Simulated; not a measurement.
# Ti: a line through an energy map, part 2 of 2

One line of a two-coordinate grid on Ti (P6/mmm, No. 191; 6 atoms in the cell): amplitude of mode 4 (113 cm⁻¹) is varied, at amplitude of mode 5 (135 cm⁻¹) = −0.024 Å.

DFT PBE, scalar-relativistic, plane waves, PAW. The steps go on from the part before.

### 8 Point (−0.057 Å, −0.024 Å)

input.yaml reads:

```yaml
crystal:
  lattice:
    - [-4.5790987815, 0.0, 0.0]
    - [-2.2895493907, 3.9656158712, 2.8317615652]
    - [-2.2895493907, 3.9656158712, -2.8317615652]
  atoms:
    - { symbol: Ti, position: [0.0, 0.0, 0.0] }
    - { symbol: Ti, position: [0.0, 0.5, 0.5] }
    - { symbol: Ti, position: [0.6790708542, 0.5791663158, 0.0875003508] }
    - { symbol: Ti, position: [0.6542624792, 0.0791663158, 0.5875003508] }
    - { symbol: Ti, position: [0.3457375208, 0.4208336842, 0.9124996492] }
    - { symbol: Ti, position: [0.3209291458, 0.9208336842, 0.4124996492] }
basis:
  ecutwfc: 520.0
kpoints:
  mp_grid: { grid: [10, 10, 10] }
hamiltonian:
  xc: pbe
  pseudopotentials: { kind: paw, paw: { folder: soft_1 } }
scf:
  occupations: { method: gaussian, width: 0.15 }
output:
  forces: true
  stress: true
  eigenvalues: true
  write_density: true
  write_potential: true
  elf: true
  volumetric_format: npy
```

Launch:

```sh
> dft run input.yaml --threads 4 --pin off --max-ram 8192MiB --backend cpu --events-out ev --progress --plain --runs-dir out
```

Standard output:

```text
Warning: RAYON_NUM_THREADS=4 ignored (pool sized by the plan → 4); use --threads N
Engine: dft, x86_64-unknown-linux-gnu
Pseudopotentials: kind: paw
Pseudopotential: Ti, paw, valence charge 12, recommended cutoff 420 eV (normal), <dir>
Functional definition: PBE
  parameter kappa = 0.804
  parameter beta = 0.06672455060314922
  exchange = pbe_x(kappa = kappa, mu = beta*pi^2/3)
  correlation = pbe_c(beta = beta)
Crystal: 6 atoms, lattice volume = 102.844 Å³
Basis set: ecut = 520 eV, 2749 PW (Γ), exchange–correlation on 72×90×90 points (8 copies of the dense FFT grid, shifted against one another)
Bands: 44, of which v1, the nominal top of the filled ones, is band 36 counted from 1 (35 counted from 0)
Symmetry: 4 space group operations
Space group: C2/c (ITA 15), of the structure as read, at distance tolerance 4.7e-5 Å
k-points: 282 of 1000
Non-local potential: Ti, projectors of the file, l = 0: 3, l = 1: 2, l = 2: 3, l = 3: 1
PAW form: soft (Blöchl's): semilocal exchange-correlation on the pseudo side does not see the compensation charge
PAW one-centre angular grid: Ti, 590 points (default); XC on 64 Gauss nodes
Initial density: superposition of atomic densities (chi_scale 0.1, normalization cell)
Initial wavefunctions: pseudopotential atomic-orbital guess
Functional: x = pbe(κ = 0.804, μ = 0.2195149727645171), c = pbe(β = 0.06672455060314922)
SCF iter   1: F=—  HF=-14999.360915 eV  |F-HF|=—  |Δ(HF+E_count)|=         —  Δρ=6.10e-2  dr2=4.36e0  ethr=3.10e-3  ⟨swp⟩=5.9  Hψ=42401  notcnv=0
preconditioner: auto → Kerker (q_TF=auto, 2.571 Å⁻¹)  [metal: Δε(μ)=0.004 eV  Ē_g=2.724 eV  σ=0.150 eV  W_gap=0.02  n_scr=24 (ndim 8)  ℏωp=17.9 eV  f_vac=0.000  D(μ)=4.07/eV (n_scr^D=28)]
SCF iter   2: F=—  HF=-14998.309899 eV  |F-HF|=—  |Δ(HF+E_count)|=    1.05e0  Δρ=2.67e-2  dr2=8.68e-1  ethr=3.10e-3  ⟨swp⟩=3.3  Hψ=22852  notcnv=0  defer=290
SCF iter   3: F=—  HF=-14998.068622 eV  |F-HF|=—  |Δ(HF+E_count)|=   2.41e-1  Δρ=6.57e-3  dr2=4.71e-2  ethr=1.21e-3  ⟨swp⟩=2.3  Hψ=17267  notcnv=0  defer=290
SCF iter   4: F=—  HF=-14998.068447 eV  |F-HF|=—  |Δ(HF+E_count)|=   1.75e-4  Δρ=2.34e-3  dr2=8.75e-3  ethr=6.55e-5  ⟨swp⟩=2.0  Hψ=16961  notcnv=0  defer=288
SCF iter   5: F=—  HF=-14998.067997 eV  |F-HF|=—  |Δ(HF+E_count)|=   4.49e-4  Δρ=7.29e-4  dr2=7.73e-4  ethr=1.21e-5  ⟨swp⟩=1.2  Hψ=12267  notcnv=0  defer=287
SCF iter   6: F=—  HF=-14998.067997 eV  |F-HF|=—  |Δ(HF+E_count)|=   2.96e-7  Δρ=2.13e-4  dr2=8.89e-5  ethr=1.07e-6  ⟨swp⟩=2.0  Hψ=14895  notcnv=0  defer=287
SCF iter   7: F=—  HF=-14998.068023 eV  |F-HF|=—  |Δ(HF+E_count)|=   2.61e-5  Δρ=3.16e-5  dr2=1.42e-6  ethr=1.24e-7  ⟨swp⟩=1.9  Hψ=13504  notcnv=0  defer=287
SCF iter   8: F=—  HF=-14998.068023 eV  |F-HF|=—  |Δ(HF+E_count)|=   2.54e-8  Δρ=7.65e-6  dr2=1.03e-7  ethr=1.97e-9  ⟨swp⟩=2.0  Hψ=14992  notcnv=0  defer=287
SCF iter   9: F=-14998.068023 eV  HF=-14998.068023 eV  |F-HF|=8.84e-10  |Δ(HF+E_count)|=   6.97e-9  Δρ=1.24e-6  dr2=1.81e-9  ethr=1.39e-10  ⟨swp⟩=12.2  Hψ=68986  notcnv=0
SCF 1 converged in 9 iterations: F = -14998.068023 eV  dr2 = 1.81e-9
SCF converged after 9 iterations
Free energy (F): -14998.068023 eV
Harris-Foulkes:  -14998.068023 eV  (|F-HF|=8.84e-10)
Internal energy: -14998.002804 eV  (E = F + TS)
E sigma→0 (E₀):  -14998.035413 eV
Entropy (-TS):   -0.065220 eV (-10.870 meV/atom)
Fermi energy:    13.366852 eV
--- Per-component energies (eV) ---
  E_band       = -938.513627
  E_kinetic    = 1688.175515
  E_local      = -5213.917406  (includes V_loc(G=0)·N_el)
  E_nonlocal   = 363.758783
  E_hartree    = 2070.601052
  E_xc         = -697.394018
  E_vxc        = -873.338108  (∫ρ·V_xc dr)
  E_paw        = -6253.620220  (= ΣΔE_a)
  E_vpaw       = -1044.393159  (= ΣTr[D̂ρ^β])
  E_aug_tail   = -0.000169  (compensation charges beyond the density's cutoff)
  E_ewald      = -6955.606342
  E_smearing   = -0.065220  (= −TS)
  E_closure    = -0.000000  (closes the sum)
  Σ components = -14998.068023   (vs F -14998.068023, Δ=0.00e0)
--- Forces (eV/Å), atoms counted from 1 ---
  atom   1  Ti     0.01125468    -0.00000000    -0.00000000
  atom   2  Ti    -0.01125468     0.00000000     0.00000000
  atom   3  Ti     0.11745506    -0.03483582     0.07036085
  atom   4  Ti    -0.11745506    -0.03483582     0.07036085
  atom   5  Ti     0.11745506     0.03483582    -0.07036085
  atom   6  Ti    -0.11745506     0.03483582    -0.07036085
  max |Σ_I F_I| component: 2.78e-17 eV/Å
--- Stress (GPa, compression-positive) ---
        0.170653      -0.000000      -0.000000
       -0.000000      -0.097465      -0.006917
       -0.000000      -0.006917      -0.024006
  P = ⅓ Tr σ = 0.0164 GPa (0.164 kbar)
--- Band table (eV; the first three rows and the last of 282) ---
  k-point 0: bands = ["-43.4526", "-43.3833", "-43.2030", "-43.1049", "-43.0465", "-43.0409", "-19.8801", "-19.8420", "-19.7893", "-19.7827", "-19.6880", "-19.6874", "-19.6803", "-19.6681", "-19.6029", "-19.4992", "-19.4206", "-19.4025", "-19.2372", "-19.2094", "-19.1314", "-19.0995", "-19.0938", "-19.0586", "7.3030", "10.9139", "11.2857", "11.4493", "11.7128", "12.1992", "12.6264", "12.6674", "12.6894", "12.7685", "12.7821", "12.8040", "13.3590", "13.7378", "14.0725", "14.1776", "14.2978", "14.4501", "14.6634", "14.6798"]
  k-point 1: bands = ["-43.4506", "-43.3846", "-43.2014", "-43.1089", "-43.0452", "-43.0406", "-19.8692", "-19.8341", "-19.7946", "-19.7908", "-19.7111", "-19.6751", "-19.6741", "-19.6389", "-19.5915", "-19.4984", "-19.4311", "-19.4120", "-19.2303", "-19.2221", "-19.1424", "-19.1045", "-19.0941", "-19.0607", "7.3889", "10.9205", "11.2363", "11.4958", "11.7358", "12.2086", "12.5214", "12.5352", "12.6159", "12.7678", "12.7686", "12.8491", "13.4689", "13.7547", "14.0906", "14.1266", "14.3732", "14.4427", "14.6397", "14.6826"]
  k-point 2: bands = ["-43.4448", "-43.3887", "-43.1966", "-43.1194", "-43.0422", "-43.0398", "-19.8421", "-19.8125", "-19.8022", "-19.8004", "-19.7452", "-19.6484", "-19.6433", "-19.6088", "-19.5601", "-19.4979", "-19.4521", "-19.4396", "-19.2592", "-19.2152", "-19.1744", "-19.1175", "-19.0948", "-19.0665", "7.6418", "10.8083", "11.2092", "11.6266", "11.8047", "12.2039", "12.2827", "12.3197", "12.4861", "12.6356", "12.7909", "12.9036", "13.7169", "13.8167", "13.9637", "14.2663", "14.4029", "14.4320", "14.6333", "14.6976"]
  k-point 281: bands = ["-43.4273", "-43.3948", "-43.1484", "-43.1159", "-43.0890", "-43.0579", "-19.9123", "-19.8154", "-19.7959", "-19.7725", "-19.7553", "-19.6083", "-19.5904", "-19.5149", "-19.5144", "-19.4676", "-19.4295", "-19.4121", "-19.2931", "-19.2619", "-19.2491", "-19.2385", "-19.0905", "-19.0678", "9.9374", "10.3235", "10.7991", "11.0834", "11.1279", "12.0133", "12.2047", "12.4654", "12.8377", "12.9257", "13.0507", "13.2688", "13.3483", "13.5334", "13.6522", "13.7523", "14.0742", "14.4141", "14.4634", "14.5810"]
```

Run time: 23 s. Hardware: 4 threads of Intel Xeon Platinum 8488C (Sapphire Rapids), shared host; peak memory 1.4 GiB.

Axes a, b and c in the maps are those of this run's conventional cell (a, b, c = 9.746, 4.579, 5.664 Å).

Density in a lattice plane of the grid's cell (edges 9.75 and 5.66 Å, at 0.000 of the third edge), which holds Ti.

Ten even steps from ' ' (0.17 e/Å³) to '@' (12.21 e/Å³):
```
==                            ++@@++        ..++
                            ..++++..            
                                                
              ..++++..                          
==++..        ++@@++                            
@@++        ..++==              ==++..        ++
==                            ++@@++        ..++
                            ..++++..            
                                                
              ..++++..                          
==++..        ++@@++                            
@@++        ..++==              ==++..        ++
```
Columns run along the first of these edges and rows up along the second, over one cell in 24 and 12 even steps from the bottom left corner. Atoms in the plane (fractional): Ti at (0.00, 0.00), Ti at (0.00, 0.50), Ti at (0.67, 0.91), Ti at (0.67, 0.41), Ti at (0.33, 0.09), Ti at (0.33, 0.59).

ELF in the same plane.

Ten even steps from '0' (0.10) to '9' (0.78):
```
950640341046613979402079
105630011000108995031044
000024302540004510342000
144013059970100011003650
897020497931664014304604
694030799407970499703049
840640341046613979402079
105630011000107995031044
000024301540004520342000
144013059980100011003650
997020497931664014304605
694030799407970499703049
```
Columns run along the first of these edges and rows up along the second, over one cell in 24 and 12 even steps from the bottom left corner. Atoms in the plane (fractional): Ti at (0.00, 0.00), Ti at (0.00, 0.50), Ti at (0.67, 0.91), Ti at (0.67, 0.41), Ti at (0.33, 0.09), Ti at (0.33, 0.59).

Both are smooth fields of the valence electrons: close to the nuclei they are not physical.

Maxima of ELF outside the ion cores: 0.78 between the atoms, 1.9 Å from Ti.

Energy on the map's scale: 17 meV.

### 9 Changing settings: ecutwfc 29.4 Ry, xc revpbe

input.yaml, as its differences from that of step 8:

```diff
@@ -13,3 +13,3 @@
 basis:
-  ecutwfc: 520.0
+  ecutwfc: "29.4 Ry"
 kpoints:
@@ -17,3 +17,3 @@
 hamiltonian:
-  xc: pbe
+  xc: revpbe
   pseudopotentials: { kind: paw, paw: { folder: soft_1 } }
@@ -23,7 +23,3 @@
   forces: true
+  eigenvalues: true
   stress: true
-  eigenvalues: true
-  write_density: true
-  write_potential: true
-  elf: true
-  volumetric_format: npy
```

Launch:

```sh
> dft run input.yaml --threads 4 --pin off --max-ram 8192MiB --backend cpu --events-out ev --progress --plain --runs-dir out
```

Standard output, cut to the lines that bear on the results:

```text
Warning: basis.ecutwfc = 400.00737781602356 eV is below the records' recommended 420 eV, and the density's cutoff is lower with it unless basis.ecutrho_ratio is high enough to keep the records' density cutoff: compare with a run at a higher cutoff
Warning: RAYON_NUM_THREADS=4 ignored (pool sized by the plan → 4); use --threads N
[...]
[... 2 set-up lines as earlier in the session ...]
Functional definition: revPBE
[...]
Crystal: 6 atoms, lattice volume = 102.844 Å³
Basis set: ecut = 400.00737781602356 eV, 1867 PW (Γ), exchange–correlation on 60×72×72 points (8 copies of the dense FFT grid, shifted against one another)
Bands: 44, of which v1, the nominal top of the filled ones, is band 36 counted from 1 (35 counted from 0)
[... 2 set-up lines as earlier in the session ...]
k-points: 282 of 1000
[...]
SCF iter   1: F=—  HF=-15017.996589 eV  |F-HF|=—  |Δ(HF+E_count)|=         —  Δρ=6.08e-2  dr2=4.34e0  ethr=3.10e-3  ⟨swp⟩=6.0  Hψ=42235  notcnv=0
[...]
SCF iter   8: F=-15016.732833 eV  HF=-15016.732833 eV  |F-HF|=7.62e-8  |Δ(HF+E_count)|=   5.70e-8  Δρ=7.33e-6  dr2=9.24e-8  ethr=1.39e-10  ⟨swp⟩=9.8  Hψ=49355  notcnv=0
[...]
SCF converged after 8 iterations
Free energy (F): -15016.732833 eV
[...]
E sigma→0 (E₀):  -15016.700636 eV
Entropy (-TS):   -0.064393 eV (-10.732 meV/atom)
Fermi energy:    13.452878 eV
[...]
--- Forces (eV/Å), atoms counted from 1 ---
  atom   1  Ti     0.01205056    -0.00000000    -0.00000000
  atom   2  Ti    -0.01205056     0.00000000     0.00000000
  atom   3  Ti     0.12159245    -0.03523594     0.07120080
  atom   4  Ti    -0.12159245    -0.03523594     0.07120080
  atom   5  Ti     0.12159245     0.03523594    -0.07120080
  atom   6  Ti    -0.12159245     0.03523594    -0.07120080
[...]
--- Stress (GPa, compression-positive) ---
        2.570368      -0.000000      -0.000000
       -0.000000       2.299811      -0.006908
       -0.000000      -0.006908       2.252844
  P = ⅓ Tr σ = 2.3743 GPa (23.743 kbar)
--- Band table (eV; the first three rows and the last of 282) ---
[...]
```

Run time: 18 s. Hardware: 4 threads of Intel Xeon Platinum 8488C (Sapphire Rapids), shared host; peak memory 1.1 GiB.

| run | ending | energy change | pressure (GPa) | gap (eV) | force (eV/Å) | cycles | time |
| --- | --- | --- | --- | --- | --- | --- | --- |
| step 8 | converged | - | 0.0 | 0.00 | 0.14 | 9 | 23 s |
| variant | converged | not comparable | 2.4 | 0.00 | 0.15 | 8 | 18 s |

A change of functional puts the total energy on another scale; the pressure goes from 0.0 to 2.4 GPa. The cutoff changed too. The cutoff is under what these potentials recommend, as the log warns, so basis error is mixed in.

### 10 Point (−0.028 Å, −0.024 Å)

input.yaml reads:

```yaml
crystal:
  lattice:
    - [-4.5790987815, 0.0, 0.0]
    - [-2.2895493907, 3.9656158712, 2.8317615652]
    - [-2.2895493907, 3.9656158712, -2.8317615652]
  atoms:
    - { symbol: Ti, position: [0.0, 0.0, 0.0] }
    - { symbol: Ti, position: [0.0, 0.5, 0.5] }
    - { symbol: Ti, position: [0.6728687605, 0.5791663158, 0.0875003508] }
    - { symbol: Ti, position: [0.6604645729, 0.0791663158, 0.5875003508] }
    - { symbol: Ti, position: [0.3395354271, 0.4208336842, 0.9124996492] }
    - { symbol: Ti, position: [0.3271312395, 0.9208336842, 0.4124996492] }
basis:
  ecutwfc: 520.0
kpoints:
  mp_grid: { grid: [10, 10, 10] }
hamiltonian:
  xc: pbe
  pseudopotentials: { kind: paw, paw: { folder: soft_1 } }
scf:
  occupations: { method: gaussian, width: 0.15 }
output:
  forces: true
  stress: true
  eigenvalues: true
```

Launch:

```sh
> dft run input.yaml --threads 4 --pin off --max-ram 8192MiB --backend cpu --events-out ev --progress --plain --runs-dir out
```

Standard output, cut to the lines that bear on the results:

```text
Warning: RAYON_NUM_THREADS=4 ignored (pool sized by the plan → 4); use --threads N
[...]
[... 3 set-up lines as earlier in the session ...]
[...]
Crystal: 6 atoms, lattice volume = 102.844 Å³
Basis set: ecut = 520 eV, 2749 PW (Γ), exchange–correlation on 72×90×90 points (8 copies of the dense FFT grid, shifted against one another)
Bands: 44, of which v1, the nominal top of the filled ones, is band 36 counted from 1 (35 counted from 0)
[... 2 set-up lines as earlier in the session ...]
k-points: 282 of 1000
[...]
SCF iter   1: F=—  HF=-14999.378806 eV  |F-HF|=—  |Δ(HF+E_count)|=         —  Δρ=6.12e-2  dr2=4.41e0  ethr=3.10e-3  ⟨swp⟩=5.9  Hψ=42295  notcnv=0
[...]
SCF iter   9: F=-14998.078241 eV  HF=-14998.078241 eV  |F-HF|=6.93e-10  |Δ(HF+E_count)|=   6.15e-9  Δρ=1.17e-6  dr2=1.59e-9  ethr=1.10e-10  ⟨swp⟩=2.0  Hψ=36352  notcnv=0
[...]
SCF converged after 9 iterations
Free energy (F): -14998.078241 eV
[...]
E sigma→0 (E₀):  -14998.046388 eV
Entropy (-TS):   -0.063706 eV (-10.618 meV/atom)
Fermi energy:    13.371705 eV
[...]
--- Forces (eV/Å), atoms counted from 1 ---
  atom   1  Ti     0.00588609    -0.00000000    -0.00000000
  atom   2  Ti    -0.00588609     0.00000000     0.00000000
  atom   3  Ti     0.06127441    -0.00849679     0.07461420
  atom   4  Ti    -0.06127441    -0.00849679     0.07461420
  atom   5  Ti     0.06127441     0.00849679    -0.07461420
  atom   6  Ti    -0.06127441     0.00849679    -0.07461420
[...]
--- Stress (GPa, compression-positive) ---
        0.028630      -0.000000      -0.000000
       -0.000000      -0.033331      -0.001805
       -0.000000      -0.001805       0.013953
  P = ⅓ Tr σ = 0.0031 GPa (0.031 kbar)
--- Band table (eV; the first three rows and the last of 282) ---
[...]
```

Run time: 21 s. Hardware: 4 threads of Intel Xeon Platinum 8488C (Sapphire Rapids), shared host; peak memory 1.4 GiB.

That is 7 meV from the zero.

### 11 The run at (0.000 Å, −0.024 Å)

input.yaml reads:

```yaml
crystal:
  lattice:
    - [-4.5790987815, 0.0, 0.0]
    - [-2.2895493907, 3.9656158712, 2.8317615652]
    - [-2.2895493907, 3.9656158712, -2.8317615652]
  atoms:
    - { symbol: Ti, position: [0.0, 0.0, 0.0] }
    - { symbol: Ti, position: [0.0, 0.5, 0.5] }
    - { symbol: Ti, position: [0.6666666667, 0.5791663158, 0.0875003508] }
    - { symbol: Ti, position: [0.6666666667, 0.0791663158, 0.5875003508] }
    - { symbol: Ti, position: [0.3333333333, 0.4208336842, 0.9124996492] }
    - { symbol: Ti, position: [0.3333333333, 0.9208336842, 0.4124996492] }
basis:
  ecutwfc: 520.0
kpoints:
  mp_grid: { grid: [10, 10, 10] }
hamiltonian:
  xc: pbe
  pseudopotentials: { kind: paw, paw: { folder: soft_1 } }
scf:
  occupations: { method: gaussian, width: 0.15 }
output:
  forces: true
  stress: true
  eigenvalues: true
```

Launch:

```sh
> dft run input.yaml --threads 4 --pin off --max-ram 8192MiB --backend cpu --events-out ev --progress --plain --runs-dir out
```

Standard output, cut to the lines that bear on the results:

```text
[...]
SCF converged after 9 iterations
Free energy (F): -14998.081748 eV
[...]
E sigma→0 (E₀):  -14998.050207 eV
Entropy (-TS):   -0.063083 eV (-10.514 meV/atom)
Fermi energy:    13.373462 eV
[...]
--- Forces (eV/Å), atoms counted from 1 ---
  atom   1  Ti     0.00000000     0.00000000    -0.00000000
  atom   2  Ti     0.00000000    -0.00000000    -0.00000000
  atom   3  Ti     0.00000000     0.00057539     0.07613595
  atom   4  Ti     0.00000000     0.00057539     0.07613595
  atom   5  Ti    -0.00000000    -0.00057539    -0.07613595
  atom   6  Ti    -0.00000000    -0.00057539    -0.07613595
[...]
--- Stress (GPa, compression-positive) ---
       -0.016850       0.000000      -0.000000
        0.000000      -0.011765      -0.000030
       -0.000000      -0.000030       0.024260
  P = ⅓ Tr σ = -0.0015 GPa (-0.015 kbar)
--- Band table (eV; the first three rows and the last of 282) ---
[...]
```

Run time: 20 s. Hardware: 4 threads of Intel Xeon Platinum 8488C (Sapphire Rapids), shared host; peak memory 1.4 GiB.

Energy on the map's scale: 3.6 meV.

### 12 What came out

This closing draws on all 2 parts.

```
amplitude of mode 4 (113 cm⁻¹), largest displacement (Å)  step  energy (meV)  slope (meV per Å)  pressure (GPa)  largest force on an atom (eV/Å)
                                                  −0.142     3            81               −983           0.122                             0.32
                                                  −0.114     4            55               −832           0.072                             0.25
                                                  −0.085     6            33               −665           0.039                             0.19
                                                  −0.057     8            17               −470           0.016                             0.14
                                                  −0.028    10             7               −245           0.003                             0.10
                                                   0.000    11           3.6                  0          −0.001                             0.08
                                                   0.028     –             7                245           0.003                             0.10
                                                   0.057     –            17                470           0.016                             0.14
                                                   0.085     –            33                665           0.039                             0.19
                                                   0.114     –            55                832           0.072                             0.25
                                                   0.142     –            81                983           0.122                             0.32
```

Energies count from the relaxed high-symmetry cell. Rows without a step come from runs not printed here or follow by symmetry. Slopes come from the forces (and the stress, where the cell changes), not from differences of energies.

| run | outcome |
| --- | --- |
| step 5, run with chi_scale 0.0, ecutwfc left out (against step 4) | +1.7 meV/atom |
| step 7, run with basis.precision f64, eigensolver.kind davidson, dr2_threshold 1.0e-11, accuracy medium (against step 6) | 0.0 meV/atom |
| step 9, run with ecutwfc 29.4 Ry, xc revpbe (against step 8) | converged; the pressure goes from 0.0 to 2.4 GPa |

The lowest point of the line is at 0.000 Å, 3.6 meV from the zero. A fit to energies and slopes at the lowest point and its two neighbours puts the minimum at 0.0000 Å, with a curvature of about 8800 meV per Å². The highest point computed, at −0.142 Å, lies 77 meV above the lowest. This is one cut through a surface in two coordinates; the map's lowest point lies off it.
